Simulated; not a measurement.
# C₂H₆Cl₂F₂O₂W: one molecule under many settings, part 2 of 2

Gaussian basis; the settings change from run to run.

## (6) r2SCAN50/def2-TZVPP

Options: D4 dispersion.

The input, in.yaml:

```yaml
crystal:
  periodic: [false, false, false]
  atoms:
    - {symbol: C, position_ang: [1.902954, 0.024708, -2.002291]}
    - {symbol: O, position_ang: [0.739109, -0.261551, -1.278329]}
    - {symbol: W, position_ang: [-0.495370, 0.597358, -0.227255]}
    - {symbol: F, position_ang: [-1.888368, 0.201147, -1.399025]}
    - {symbol: F, position_ang: [-0.136518, 2.148795, -1.211201]}
    - {symbol: Cl, position_ang: [-1.928094, 1.932677, 1.024531]}
    - {symbol: Cl, position_ang: [1.260985, 1.203083, 1.193241]}
    - {symbol: O, position_ang: [-0.889812, -0.796359, 0.873826]}
    - {symbol: C, position_ang: [-1.229782, -1.252904, 2.147431]}
    - {symbol: H, position_ang: [2.720377, 0.183518, -1.291590]}
    - {symbol: H, position_ang: [2.131478, -0.820442, -2.652647]}
    - {symbol: H, position_ang: [1.752252, 0.932084, -2.592947]}
    - {symbol: H, position_ang: [-1.563498, -2.289057, 2.079392]}
    - {symbol: H, position_ang: [-0.347708, -1.182229, 2.789877]}
    - {symbol: H, position_ang: [-2.027994, -0.620838, 2.547017]}
basis:
  gaussian: {orbitals: def2-TZVPP}
hamiltonian: {xc: {name: r2SCAN50}, dispersion: d4}
```

Launch:

```bash
$ dft run in.yaml --threads 4 --pin off --events-out ev --progress --plain --max-ram 41984MiB --backend cuda --devices 0, --max-vram 37GiB
```

What it wrote:

```text
Functional definition: r2SCAN50
  name "r2SCAN50"
  cite "Bursch, Neugebauer, Ehlert & Grimme, J. Chem. Phys. 156, 134105 (2022) doi:10.1063/5.0086040"
  cite "Furness, Kaplan, Ning, Perdew & Sun, J. Phys. Chem. Lett. 11, 8208 (2020) doi:10.1021/acs.jpclett.0c02405"
  cite "Furness, Kaplan, Ning, Perdew & Sun, J. Phys. Chem. Lett. 11, 9248 (2020) doi:10.1021/acs.jpclett.0c03077"
  parent r2scan
  parameter a = 0.5
  parameter k0 = 0.174
  parameter k1 = 0.065
  parameter a1 = 4.9479
  exchange = (1 - a)*r2scan_x(k0 = k0, k1 = k1, a1 = a1) + a*exact_x
  correlation = r2scan_c
2662 factors; their error is unknown
mean field evaluation 1: about -38557.4714 eV, gradient 8.5e1 eV
mean field evaluation 2: about -38494.1384 eV, gradient 2.2e2 eV
mean field evaluation 4: about -38569.8954 eV, gradient 1.1e1 eV
mean field evaluation 8: about -38570.0926 eV, gradient 2.8e-1 eV
mean field evaluation 16: about -38570.3283 eV, gradient 2.2e-3 eV
mean field -38570.32826320 eV, -1417.4334197652 hartree, gradient 5.9e-5 eV, S^2 0.000000; 0 other end points of the search recorded, 0 dependent functions left out
reference -38570.32827222 eV, -1417.4334200965 hartree; 50, 50 occupied and 360, 360 virtual orbitals, 2662 factors
Total energy: -38570.49852190 eV, -1417.4396766568 hartree
```

It took 2 s on 1 × H100 (card shared with other runs) with 4 threads of AMD EPYC 7R13, shared host; peak host memory 0.98 GiB.

## (7) rPW86-PBE/x2c-TZVPPall

This run has unrestricted orbitals, rVV10 dispersion, the search for lower states set to light.

Changes to in.yaml since step 6:

```diff
@@ -19,3 +19,5 @@
 basis:
-  gaussian: {orbitals: def2-TZVPP}
-hamiltonian: {xc: {name: r2SCAN50}, dispersion: d4}
+  gaussian: {orbitals: x2c-TZVPPall}
+magnetization: {spin_polarized: true, initial_magnetization: 0}
+hamiltonian: {xc: {name: rPW86-PBE}, dispersion: rvv10}
+scf: {lower_state_search: light}
```

Launched as before.

What it wrote:

```text
Functional definition: rPW86-PBE+rVV10
  name "rPW86-PBE+rVV10"
  cite "Murray, Lee & Langreth, J. Chem. Theory Comput. 5, 2754 (2009) doi:10.1021/ct900365q"
  cite "Perdew, Burke & Ernzerhof, Phys. Rev. Lett. 77, 3865 (1996) doi:10.1103/PhysRevLett.77.3865"
  cite "Vydrov & Van Voorhis, J. Chem. Phys. 133, 244103 (2010) doi:10.1063/1.3521275"
  cite "Sabatini, Gorni & de Gironcoli, Phys. Rev. B 87, 041108(R) (2013) doi:10.1103/PhysRevB.87.041108"
  parent "pbe"
  exchange = rpw86_x
  correlation = pbe_c + rvv10(6.3, 0.0093)
2713 factors; their error is unknown
mean field evaluation 1: about -476272.7066 eV, gradient 9.1e1 eV
mean field evaluation 2: about -475891.4101 eV, gradient 3.3e2 eV
mean field evaluation 4: about -476287.6706 eV, gradient 6.0e1 eV
mean field evaluation 8: about -476299.3666 eV, gradient 1.3e0 eV
mean field evaluation 16: about -476299.3606 eV, gradient 2.1e-2 eV
mean field -476299.36061096 eV, -17503.6786551507 hartree, gradient 3.3e-5 eV, S^2 0.000000; 0 other end points of the search recorded, 0 dependent functions left out
reference -476299.36078582 eV, -17503.6786615765 hartree; 80, 80 occupied and 371, 371 virtual orbitals, 2713 factors
Total energy: -476299.36078582 eV, -17503.6786615765 hartree
Relativity: scalar
```

It took 7.5 s on 1 × H100 (card shared with other runs) with 4 threads of AMD EPYC 7R13, shared host; peak host memory 1.3 GiB.

⟨S²⟩ 0.000.

## (8) HSE06/def2-mTZVPP

Set apart from the defaults: D4 dispersion, the search for lower states set to off.

Changes to in.yaml since step 7:

```diff
@@ -19,5 +19,5 @@
 basis:
-  gaussian: {orbitals: x2c-TZVPPall}
-magnetization: {spin_polarized: true, initial_magnetization: 0}
-hamiltonian: {xc: {name: rPW86-PBE}, dispersion: rvv10}
-scf: {lower_state_search: light}
+  gaussian: {orbitals: def2-mTZVPP}
+hamiltonian: {xc: {name: HSE06}, dispersion: d4}
+scf: {lower_state_search: off}
+output: {forces: true}
```

Launch:

```bash
$ dft run in.yaml --threads 4 --pin off --events-out ev --progress --plain --max-ram 41984MiB --backend cpu
```

What it wrote:

```text
Functional definition: HSE06
  name "HSE06"
  cite "Heyd, Scuseria & Ernzerhof, J. Chem. Phys. 118, 8207 (2003) doi:10.1063/1.1564060"
  cite "Krukau, Vydrov, Izmaylov & Scuseria, J. Chem. Phys. 125, 224106 (2006) doi:10.1063/1.2404663"
  cite "Heyd & Scuseria, J. Chem. Phys. 120, 7274 (2004) doi:10.1063/1.1668634"
  cite "Ernzerhof & Perdew, J. Chem. Phys. 109, 3313 (1998) doi:10.1063/1.476928"
  cite "Perdew, Burke & Ernzerhof, Phys. Rev. Lett. 77, 3865 (1996) doi:10.1103/PhysRevLett.77.3865"
  parent pbe
  parameter a = 0.25
  parameter omega = 0.11/bohr
  # The whole range is PBE's own exchange, as in plane waves. The composition of these papers is wPBEh.
  exchange = pbe_x - a*pbe_x_sr(omega) + a*exact_x_sr(omega)
  correlation = pbe_c
these checks for a lower state are left out or cut short: stability, starts, cluster_reference, orbital_swaps, neighbouring_geometries, increment
2279 factors; their error is unknown
144 factors; integrals over basis functions are off by at most 2.7e-7 eV
mean field evaluation 1: about -38543.8771 eV, gradient 9.5e1 eV
mean field evaluation 2: about -38362.9847 eV, gradient 3.1e2 eV
mean field evaluation 4: about -38558.1570 eV, gradient 3.4e1 eV
mean field evaluation 8: about -38560.0177 eV, gradient 6.2e-1 eV
mean field evaluation 16: about -38560.1623 eV, gradient 3.6e-3 eV
mean field -38560.16230843 eV, -1417.0598278179 hartree, gradient 1.7e-6 eV, S^2 0.000000; 0 other end points of the search recorded, 0 dependent functions left out
the calculation of the forces begins
reference -38560.16235634 eV, -1417.0598295787 hartree; 50, 50 occupied and 204, 204 virtual orbitals, 2279 factors
Total energy: -38560.56709417 eV, -1417.0747034195 hartree
Atom 0 at     1.902954     0.024708    -2.002291 Å, force     0.026214     0.027462    -0.004926 eV/Å
Atom 1 at     0.739109    -0.261551    -1.278329 Å, force     0.197774    -0.200910    -0.204271 eV/Å
Atom 2 at    -0.495370     0.597358    -0.227255 Å, force    -0.016542    -0.064409     0.007050 eV/Å
Atom 3 at    -1.888368     0.201147    -1.399025 Å, force    -0.258058    -0.073306    -0.226781 eV/Å
Atom 4 at    -0.136518     2.148795    -1.211201 Å, force     0.081376     0.369942    -0.238938 eV/Å
Atom 5 at    -1.928094     1.932677     1.024531 Å, force    -0.218197     0.203888     0.186389 eV/Å
Atom 6 at     1.260985     1.203083     1.193241 Å, force     0.286701     0.095278     0.221350 eV/Å
Atom 7 at    -0.889812    -0.796359     0.873826 Å, force    -0.095548    -0.380275     0.221245 eV/Å
Atom 8 at    -1.229782    -1.252904     2.147431 Å, force    -0.000896     0.027441     0.020707 eV/Å
Atom 9 at     2.720377     0.183518    -1.291590 Å, force     0.018289     0.004612     0.025575 eV/Å
Atom 10 at     2.131478    -0.820442    -2.652647 Å, force    -0.000573    -0.030931    -0.013752 eV/Å
Atom 11 at     1.752252     0.932084    -2.592947 Å, force    -0.014731     0.028319    -0.010708 eV/Å
Atom 12 at    -1.563498    -2.289057     2.079392 Å, force    -0.009393    -0.034623    -0.007908 eV/Å
Atom 13 at    -0.347708    -1.182229     2.789877 Å, force     0.029450     0.003231     0.017406 eV/Å
Atom 14 at    -2.027994    -0.620838     2.547017 Å, force    -0.025863     0.024280     0.007560 eV/Å
Dipole moment:     0.370862    -0.840356     0.078614 e Å
Checks for a lower state left out: stability, starts, cluster_reference, orbital_swaps, neighbouring_geometries, increment
```

Run time: 7 s. Hardware: 4 threads of AMD EPYC 7R13, shared host; peak memory 1.2 GiB.

Largest force 0.450 eV/Å, dipole 4.43 D.

## (9) wB97M-V/def2-TZVPD

Changes to in.yaml since step 8:

```diff
@@ -19,5 +19,4 @@
 basis:
-  gaussian: {orbitals: def2-mTZVPP}
-hamiltonian: {xc: {name: HSE06}, dispersion: d4}
-scf: {lower_state_search: off}
+  gaussian: {orbitals: def2-TZVPD}
+hamiltonian: {xc: {name: wB97M-V}}
 output: {forces: true}
```

Launch:

```bash
$ dft run in.yaml --threads 4 --pin off --events-out ev --progress --plain --max-ram 41984MiB --backend cuda --devices 0, --max-vram 37GiB
```

What it wrote:

```text
Functional definition: wB97M-V
  name "wB97M-V"
  cite "Mardirossian & Head-Gordon, J. Chem. Phys. 144, 214110 (2016) doi:10.1063/1.4952647"
  cite "Becke, J. Chem. Phys. 107, 8554 (1997) doi:10.1063/1.475007"
  cite "Vydrov & Van Voorhis, J. Chem. Phys. 133, 244103 (2010) doi:10.1063/1.3521275"
  # Of w^i u^j: cxij and so on, Table III.
  parameter omega = 0.3/bohr
  parameter cx = 0.15
  parameter cx01 = 1.007
  parameter cx10 = 0.259
  parameter css00 = 0.443
  parameter css04 = -1.437
  parameter css10 = -4.535
  parameter css20 = -3.390
  parameter css43 = 4.278
  parameter cos00 = 1.000
  parameter cos10 = 1.358
  parameter cos20 = 2.924
  parameter cos21 = -8.812
  parameter cos60 = -1.390
  parameter cos61 = 9.142
  parameter b = 6.0
  parameter c = 0.01
  gx(w, u) = 1 - cx + cx01*u + cx10*w
  gss(w, u) = css00 + css04*u^4 + css10*w + css20*w^2 + css43*w^4*u^3
  gos(w, u) = cos00 + cos10*w + (cos20 + cos21*u)*w^2 + (cos60 + cos61*u)*w^6
  exchange = spin_sum(e_x_unif_sr(omega)*gx(b97_w, b97_u_x)) + cx*exact_x_sr(omega) + exact_x_lr(omega)
  correlation = spin_sum(e_c_pw_mod_same_spin*gss(b97_w, b97_u_same))
      + integral(e_c_pw_mod_opposite_spin*gos(b97_w_opposite, b97_u_opposite)) + vv10(b, c)
2362 factors; their error is unknown
696 factors; integrals over basis functions are off by at most 4.0e-5 eV
mean field evaluation 1: about -38561.6615 eV, gradient 8.9e1 eV
mean field evaluation 2: about -38510.7794 eV, gradient 2.1e2 eV
mean field evaluation 4: about -38575.8124 eV, gradient 1.1e1 eV
mean field evaluation 8: about -38576.0078 eV, gradient 2.9e-1 eV
mean field evaluation 16: about -38576.0347 eV, gradient 4.8e-3 eV
mean field -38576.03467174 eV, -1417.6431264110 hartree, gradient 8.2e-5 eV, S^2 0.000000; 0 other end points of the search recorded, 0 dependent functions left out
the calculation of the forces begins
reference -38576.03477515 eV, -1417.6431302113 hartree; 50, 50 occupied and 373, 373 virtual orbitals, 2362 factors
Total energy: -38576.03477515 eV, -1417.6431302113 hartree
Atom 0 at     1.902954     0.024708    -2.002291 Å, force     0.410527     0.111658    -0.226229 eV/Å
Atom 1 at     0.739109    -0.261551    -1.278329 Å, force    -0.424988    -0.034001     0.295459 eV/Å
Atom 2 at    -0.495370     0.597358    -0.227255 Å, force     0.062679    -0.360949    -0.094520 eV/Å
Atom 3 at    -1.888368     0.201147    -1.399025 Å, force    -0.035019     0.017906    -0.006668 eV/Å
Atom 4 at    -0.136518     2.148795    -1.211201 Å, force     0.012527     0.053166    -0.012915 eV/Å
Atom 5 at    -1.928094     1.932677     1.024531 Å, force    -0.041610     0.049685     0.049525 eV/Å
Atom 6 at     1.260985     1.203083     1.193241 Å, force     0.059863     0.034311     0.052385 eV/Å
Atom 7 at    -0.889812    -0.796359     0.873826 Å, force     0.127109     0.252591    -0.496639 eV/Å
Atom 8 at    -1.229782    -1.252904     2.147431 Å, force    -0.116570    -0.149165     0.477697 eV/Å
Atom 9 at     2.720377     0.183518    -1.291590 Å, force    -0.059522    -0.011115    -0.052755 eV/Å
Atom 10 at     2.131478    -0.820442    -2.652647 Å, force    -0.020346     0.067167     0.046952 eV/Å
Atom 11 at     1.752252     0.932084    -2.592947 Å, force     0.005797    -0.061405     0.038948 eV/Å
Atom 12 at    -1.563498    -2.289057     2.079392 Å, force     0.024430     0.077244     0.002620 eV/Å
Atom 13 at    -0.347708    -1.182229     2.789877 Å, force    -0.058717    -0.002980    -0.044182 eV/Å
Atom 14 at    -2.027994    -0.620838     2.547017 Å, force     0.053839    -0.044114    -0.029678 eV/Å
Dipole moment:     0.348778    -0.822048     0.057395 e Å
```

Wall time 4.2 s (1 × H100 (card shared with other runs) with 4 threads of AMD EPYC 7R13, shared host); peak host memory 1.2 GiB.

Largest force 0.571 eV/Å, dipole 4.30 D.

## (10) The runs in one table

```tsv
level	charge	multiplicity	geometry	functions	energy (eV)	time
RPBE/def2-mTZVP	0	3	relaxed, point charge	222	-38580.072	26 s
revPBE/def2-TZVP	1	2	shaken	336	-38567.229	8.5 s
RPBE/def2-TZVP	0	1	relaxed	336	-38582.375	6.5 s
PBEsol/def2-TZVPP	-1	2	relaxed	410	-38485.812	5.5 s
r2SCAN50/def2-TZVPP	0	1	relaxed	410	-38570.499	2 s
rPW86-PBE/x2c-TZVPPall	0	1	relaxed	451	-476299.361	7.5 s
HSE06/def2-mTZVPP	0	1	relaxed	254	-38560.567	7 s
wB97M-V/def2-TZVPD	0	1	relaxed	423	-38576.035	4.2 s
```

## (11) Results

This closing draws on all 2 parts.

| quantity | value |
| --- | --- |
| runs | 8 |
| quickest | r2SCAN50/def2-TZVPP, 2 s |
| slowest | RPBE/def2-mTZVP, 26 s |
| spread of total energies, same state and geometry | 437738.8 eV |
| dipole, same state and geometry | 4.30 to 4.43 D |

**Reading.** RPBE/def2-mTZVP took 13 times as long as r2SCAN50/def2-TZVPP. The jobs differ in tasks and options as well as level. The totals spread over 437739 eV; they can't be compared across methods or bases. Some of these runs are scalar-relativistic and others not, which shifts the totals of all-electron atoms past neon by several eV an atom and more; core potentials, where a basis has them, take the core out of the total altogether. At the PBE0-D4/def2-TZVP geometry and in the same state, the sound runs without point charges leave forces up to 0.57 eV/Å (wB97M-V/def2-TZVPD).
